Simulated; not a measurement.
# Ti(101) (P6/mmm bulk, slab 8 Å thick) with one adsorbed CO per surface cell: simulated STM, part 3 of 4

The task: relax Ti(101) (P6/mmm bulk, slab 8 Å thick) with one adsorbed CO per surface cell and compute the vacuum tail of its states by energy, as an STM tip samples it, and see how charge moves on adsorption.

DFT PBE, scalar-relativistic, plane waves, PAW. Earlier steps stand in the parts before.

## 6. Slab and adsorbate together, for the difference

The input, input.yaml:

```yaml
crystal:
  lattice:
    - [4.56737483, 0.0, 0.0]
    - [-2.28368742, 4.86141351, 0.0]
    - [0.0, 0.0, 30.3351941109]
  atoms:
    - { symbol: Ti, position: [0.5258406, 0.05168122, 0.3296501075] }
    - { symbol: Ti, position: [0.83100873, 0.66201746, 0.3422842653] }
    - { symbol: Ti, position: [0.13617686, 0.27235371, 0.3549184231] }
    - { symbol: Ti, position: [0.35684933, 0.71369868, 0.4054550711] }
    - { symbol: Ti, position: [0.66201746, 0.32403492, 0.4180892289] }
    - { symbol: Ti, position: [0.96718559, 0.93437117, 0.4307233866] }
    - { symbol: Ti, position: [0.1870335016, 0.3715883279, 0.4812282497] }
    - { symbol: Ti, position: [0.4953199323, 0.9942226417, 0.494027146] }
    - { symbol: Ti, position: [0.8074696355, 0.6074407131, 0.5074868245] }
    - { symbol: Ti, position: [0.014521051, 0.0335844349, 0.5611178958] }
    - { symbol: Ti, position: [0.347216485, 0.6682388084, 0.566968895] }
    - { symbol: Ti, position: [0.6595472904, 0.3041803194, 0.5892472585] }
    - { symbol: C, position: [0.5532145222, 0.9123358351, 0.6173358224] }
    - { symbol: O, position: [0.6644113006, 1.1081589408, 0.6450826446] }
basis:
  ecutwfc: 420.0
  fft_grid_basis: typed
kpoints:
  mp_grid: { grid: [6, 5, 1] }
hamiltonian:
  xc: pbe
  pseudopotentials: { kind: paw }
scf:
  occupations: { method: gaussian, width: 0.1 }
output:
  forces: true
  eigenvalues: true
  write_density: true
  volumetric_format: npy
  bader: true
efield:
  axis: 3
  dipole_correction: true
  ramp_width: 0.04
checkpoint:
  read: start.run
  write: ck
  compress: false
  write_wavefunctions: false
  write_every: 100000
```

On the command line:

```
> dft run input.yaml --threads 4 --pin off --max-ram 8847MiB --backend cpu --events-out ev --progress --plain --runs-dir out
```

Output:

```text
Warning: RAYON_NUM_THREADS=4 ignored (pool sized by the plan → 4); use --threads N
Engine: dft, x86_64-unknown-linux-gnu
Pseudopotentials: kind: paw
Pseudopotential: Ti, paw, valence charge 12, recommended cutoff 420 eV (normal), Ti.paw
Pseudopotential: C, paw, valence charge 4, recommended cutoff 420 eV (normal), C.paw
Pseudopotential: O, paw, valence charge 6, recommended cutoff 420 eV (normal), O.paw
Functional definition: PBE
  parameter kappa = 0.804
  parameter beta = 0.06672455060314922
  exchange = pbe_x(kappa = kappa, mu = beta*pi^2/3)
  correlation = pbe_c(beta = beta)
Crystal: 14 atoms, lattice volume = 673.560 Å³
Basis set: ecut = 420 eV, 13091 PW (Γ), exchange–correlation on 64×72×432 points (8 copies of the dense FFT grid, shifted against one another)
Bands: 93, of which v1, the nominal top of the filled ones, is band 77 counted from 1 (76 counted from 0)
Symmetry: 1 space group operations
Space group: P1 (ITA 1), of the structure as read, at distance tolerance 8.8e-5 Å
k-points: 16 of 30 (time reversal used)
Non-local potential: Ti, projectors of the file, l = 0: 3, l = 1: 2, l = 2: 3, l = 3: 1
Non-local potential: C, projectors of the file, l = 0: 2, l = 1: 2, l = 2: 1
Non-local potential: O, projectors of the file, l = 0: 2, l = 1: 2, l = 2: 1
PAW form: soft (Blöchl's): semilocal exchange-correlation on the pseudo side does not see the compensation charge
PAW one-centre angular grid: Ti, 590 points (default); XC on 64 Gauss nodes
PAW one-centre angular grid: C, 110 points (default); XC on 64 Gauss nodes
PAW one-centre angular grid: O, 110 points (default); XC on 64 Gauss nodes
Initial density: read from a saved state, or passed on in memory by an earlier SCF of this step, an earlier step, the calling program or the single point that the run made first
Stability of the state it starts from, as read at its close in the unpolarized treatment: not read negative (Ritz values of 1 − χ₀K, real part plus size of imaginary part, from 1.1 to 1.2, by its mixing steps under no symmetry)
Initial wavefunctions: pseudopotential atomic-orbital guess
Functional: x = pbe(κ = 0.804, μ = 0.2195149727645171), c = pbe(β = 0.06672455060314922)
iter 1 solved again at ethr=3.15e-7 eV; its pass at ethr=3.10e-3 eV (dr2=4.86e-4 eV) is discarded
SCF iter   1: F=—  HF=-30809.434528 eV  |F-HF|=—  |Δ(HF+E_count)|=         —  Δρ=2.58e-6  dr2=7.36e-8  ethr=3.15e-7  p=-0.157 e·Å  D=-4.22e-2 V/Å  ΔV_dip=1.28 eV  dr2_dipole=9.49e-13  V_vac-E_F(+/−)=5.28/4.00 eV  ⟨swp⟩=8.1  Hψ=12030  notcnv=0
efield: sawtooth ramp at fractional position 0.9800 (handed on by an earlier solve), width 0.0400; the density the first Hamiltonian is built on has a dipole p = -0.157 e·Å; the dipole correction subtracts the counter field D = -4.22e-2 V/Å, which shifts the + side's vacuum level by +1.28 eV against the − side's; the planar-averaged density in the ramp window peaks in size at 1.3e-6 e/Å³
eigensolver tolerance schedule: the retry pair's looser diagonalisation over-reported the residual by 6602.71 of it (diagonalisation noise at 2.05 of the residual, at the tolerance the schedule requests for it); recorded, not acted on — ethr = c·dr2/N_el stays at c = 1.0e-1
preconditioner: auto → LDOS  [metal: Δε(μ)=0.004 eV  Ē_g=2.994 eV  σ=0.100 eV  W_gap=0.02  n_scr=114 (ndim 8)  ℏωp=10.7 eV  f_vac=0.609  D(μ)=17.92/eV (n_scr^D=114)  β→1.0]
SCF iter   2: F=—  HF=-30809.434852 eV  |F-HF|=—  |Δ(HF+E_count)|=   3.24e-4  Δρ=3.32e-6  dr2=1.19e-7  ethr=4.78e-11  p=-0.157 e·Å  D=-4.22e-2 V/Å  ΔV_dip=1.28 eV  dr2_dipole=5.25e-13  V_vac-E_F(+/−)=5.28/4.00 eV  ⟨swp⟩=17.1  Hψ=8518  notcnv=0
SCF iter   3: F=-30809.434852 eV  HF=-30809.434852 eV  |F-HF|=4.37e-9  |Δ(HF+E_count)|=   1.83e-8  Δρ=5.79e-7  dr2=3.43e-9  ethr=4.78e-11  p=-0.157 e·Å  D=-4.22e-2 V/Å  ΔV_dip=1.28 eV  dr2_dipole=1.05e-11  V_vac-E_F(+/−)=5.28/4.00 eV  ⟨swp⟩=2.1  Hψ=4661  notcnv=0
SCF 1 converged in 3 iterations: F = -30809.434852 eV  dr2 = 3.43e-9
SCF converged after 3 iterations
Free energy (F): -30809.434852 eV
Harris-Foulkes:  -30809.434852 eV  (|F-HF|=4.37e-9)
Internal energy: -30809.345232 eV  (E = F + TS)
E sigma→0 (E₀):  -30809.390042 eV
Entropy (-TS):   -0.089620 eV (-6.401 meV/atom)
Fermi energy:    1.231883 eV
Dipole field:    D = -0.042150 V/Å  (p = -0.156896 e·Å, saw-weighted, corrected)
Work function:   Φ+ = 5.2820 eV   Φ− = 4.0033 eV
Levels:          The Fermi level and band energies are counted from a zero that moves with the ramp; work functions are not
--- Per-component energies (eV) ---
  E_band       = -3712.371012
  E_kinetic    = 3523.224769
  E_local      = -230764.848858  (includes V_loc(G=0)·N_el)
  E_nonlocal   = 177.513600
  E_hartree    = 113530.214788
  E_xc         = -1284.300759
  E_vxc        = -1607.183060  (∫ρ·V_xc dr)
  E_paw        = -12829.614606  (= ΣΔE_a)
  E_vpaw       = -2095.264689  (= ΣTr[D̂ρ^β])
  E_aug_tail   = 0.003912  (compensation charges beyond the density's cutoff)
  E_efield     = 0.003307  (sawtooth field / dipole correction)
  E_vefield    = -6.240510  (∫n·V_field dr)
  E_ewald      = 96838.458613
  E_smearing   = -0.089620  (= −TS)
  E_closure    = -0.000000  (closes the sum)
  Σ components = -30809.434852   (vs F -30809.434852, Δ=0.00e0)
--- Forces (eV/Å), atoms counted from 1 ---
  atom   1  Ti    -0.00825553     0.06927376     0.04621472
  atom   2  Ti     0.00192502    -0.31507740     0.52245990
  atom   3  Ti     0.00118476     0.01228305    -0.03815379
  atom   4  Ti    -0.00593356     0.00801253    -0.05504039
  atom   5  Ti    -0.01518869     0.18551850    -0.39226160
  atom   6  Ti     0.03368312     0.04939645    -0.08452456
  atom   7  Ti    -0.00081069    -0.00392906     0.00253250
  atom   8  Ti    -0.00563268     0.00546211     0.01811684
  atom   9  Ti     0.00036912    -0.01381881     0.01888728
  atom  10  Ti    -0.00821457    -0.00868968     0.02893462
  atom  11  Ti     0.00196815     0.01565877    -0.03247423
  atom  12  Ti     0.00489809     0.00356733    -0.02789938
  atom  13  C      0.00497963     0.01069863     0.00764489
  atom  14  O     -0.00495899    -0.01836525    -0.01443678
  max |Σ_I F_I| component: 1.32e-5 eV/Å
--- Band table (eV; the first three rows and the last of 16) ---
  k-point 0: bands = ["-55.7660", "-55.6950", "-55.5964", "-55.5843", "-55.5513", "-55.5076", "-55.3444", "-55.2909", "-55.2367", "-55.2207", "-55.1994", "-55.1913", "-32.2281", "-32.1368", "-32.0720", "-32.0396", "-32.0284", "-32.0169", "-32.0035", "-31.9923", "-31.9857", "-31.9406", "-31.9123", "-31.8973", "-31.8703", "-31.8602", "-31.8366", "-31.8104", "-31.8035", "-31.7571", "-31.7303", "-31.7200", "-31.6989", "-31.6401", "-31.6130", "-31.6009", "-31.5473", "-31.4967", "-31.4870", "-31.4633", "-31.3967", "-31.3786", "-31.3637", "-31.3135", "-31.3054", "-31.2648", "-31.2563", "-31.2319", "-21.0604", "-8.2944", "-5.3473", "-4.7547", "-4.5421", "-4.2015", "-3.0523", "-1.7914", "-1.1074", "-0.8519", "-0.5066", "-0.3907", "-0.2785", "-0.0874", "-0.0797", "0.0255", "0.0950", "0.1203", "0.1847", "0.2539", "0.3073", "0.3740", "0.4053", "0.5264", "0.5994", "0.6543", "0.7542", "1.0558", "1.2289", "1.3322", "1.5189", "1.5674", "1.6815", "1.7010", "1.9357", "2.0180", "2.0494", "2.1739", "2.1885", "2.2294", "2.2574", "2.3803", "2.4726", "2.5141", "2.5989"]
  k-point 1: bands = ["-55.7653", "-55.6926", "-55.5959", "-55.5862", "-55.5497", "-55.5071", "-55.3410", "-55.2960", "-55.2463", "-55.2224", "-55.2040", "-55.1776", "-32.2268", "-32.1483", "-32.0704", "-32.0683", "-32.0386", "-32.0220", "-31.9948", "-31.9785", "-31.9589", "-31.9267", "-31.9219", "-31.8916", "-31.8536", "-31.8444", "-31.8350", "-31.8018", "-31.7858", "-31.7440", "-31.7414", "-31.7076", "-31.6979", "-31.6756", "-31.6126", "-31.5997", "-31.5498", "-31.5014", "-31.4889", "-31.4590", "-31.4069", "-31.3865", "-31.3719", "-31.3191", "-31.3088", "-31.2683", "-31.2571", "-31.2380", "-21.0597", "-8.2938", "-5.2995", "-4.7593", "-4.4673", "-3.9680", "-2.8245", "-1.6039", "-1.1600", "-1.0004", "-0.7493", "-0.5676", "-0.4239", "-0.3226", "-0.1748", "-0.1481", "-0.0608", "0.0394", "0.0933", "0.2062", "0.2394", "0.2894", "0.3893", "0.4557", "0.5797", "0.6598", "0.9574", "1.0986", "1.2016", "1.2339", "1.4888", "1.6248", "1.7129", "1.7505", "1.8932", "1.9768", "2.1053", "2.1866", "2.2570", "2.2812", "2.3569", "2.3847", "2.4687", "2.5439", "2.6347"]
  k-point 2: bands = ["-55.7641", "-55.6885", "-55.5952", "-55.5895", "-55.5469", "-55.5064", "-55.3309", "-55.3096", "-55.2595", "-55.2230", "-55.2051", "-55.1659", "-32.2242", "-32.1652", "-32.1097", "-32.0601", "-32.0333", "-32.0192", "-31.9931", "-31.9882", "-31.9323", "-31.9081", "-31.8819", "-31.8565", "-31.8549", "-31.8490", "-31.8231", "-31.8039", "-31.7556", "-31.7493", "-31.7269", "-31.7206", "-31.6944", "-31.6746", "-31.6340", "-31.6036", "-31.5593", "-31.5098", "-31.4929", "-31.4458", "-31.4299", "-31.4068", "-31.3809", "-31.3202", "-31.3145", "-31.2754", "-31.2596", "-31.2484", "-21.0586", "-8.2938", "-5.2341", "-4.7678", "-4.3686", "-3.2204", "-2.2023", "-2.1005", "-1.3506", "-1.1118", "-0.9676", "-0.7007", "-0.6451", "-0.5681", "-0.4683", "-0.2823", "-0.2478", "-0.1954", "-0.1331", "-0.0413", "0.1645", "0.2530", "0.3500", "0.4430", "0.5970", "0.7392", "0.9128", "1.0504", "1.1198", "1.2972", "1.5989", "1.6604", "1.7237", "1.8176", "1.9545", "2.0294", "2.1482", "2.2136", "2.2690", "2.3735", "2.3775", "2.3992", "2.4418", "2.5384", "2.6881"]
  k-point 15: bands = ["-55.7568", "-55.6873", "-55.5984", "-55.5791", "-55.5476", "-55.5054", "-55.3141", "-55.2753", "-55.2559", "-55.2330", "-55.2211", "-55.2117", "-32.2283", "-32.1572", "-32.1000", "-32.0935", "-32.0730", "-32.0443", "-32.0192", "-31.9953", "-31.9706", "-31.9406", "-31.9043", "-31.8801", "-31.8611", "-31.8452", "-31.8162", "-31.7711", "-31.7516", "-31.7447", "-31.6975", "-31.6767", "-31.6362", "-31.6032", "-31.5898", "-31.5679", "-31.5590", "-31.4944", "-31.4702", "-31.4603", "-31.4307", "-31.4179", "-31.4026", "-31.3949", "-31.3756", "-31.2920", "-31.2310", "-31.2124", "-21.0560", "-8.2542", "-5.1923", "-4.9444", "-4.2855", "-2.3930", "-1.8830", "-1.5596", "-1.3075", "-1.1760", "-0.9761", "-0.8759", "-0.6601", "-0.4802", "-0.4679", "-0.2790", "-0.0821", "0.1323", "0.2757", "0.3709", "0.4738", "0.6462", "0.6967", "0.7418", "0.7766", "0.9625", "1.0141", "1.0798", "1.1703", "1.3089", "1.3494", "1.4597", "1.5259", "1.6029", "1.6968", "1.7118", "1.7930", "1.8414", "1.9893", "2.0946", "2.1768", "2.2549", "2.4265", "2.5475", "2.5840"]
--- Bader charges: 14 sites ---
  site symbol  charge [e]  shift [e]
     0     Ti     -0.2788     0.0009
     1     Ti      0.2467     0.0000
     2     Ti     -0.1594     0.0008
     3     Ti     -0.1890     0.0002
     4     Ti      0.5692     0.0000
     5     Ti     -0.2385     0.0000
     6     Ti     -0.1889     0.0001
     7     Ti      0.4792     0.0000
     8     Ti     -0.2694     0.0002
     9     Ti      0.2641     0.0005
    10     Ti      0.5149     0.0006
    11     Ti      0.5766     0.0001
    12      C     -0.1954     0.0041
    13      O     -1.1313     0.0028
  estimated error of the sums over rays = 9.3e-4 e
```

Wall time 37 s (4 threads of AMD EPYC 9R45 (Zen 5), shared host); peak memory 1.9 GiB.

This gives work function 5.28 eV (top face), 4.00 eV (bottom face); dipole along +c -0.157 e·Å per cell.

[end of part 3 of 4]
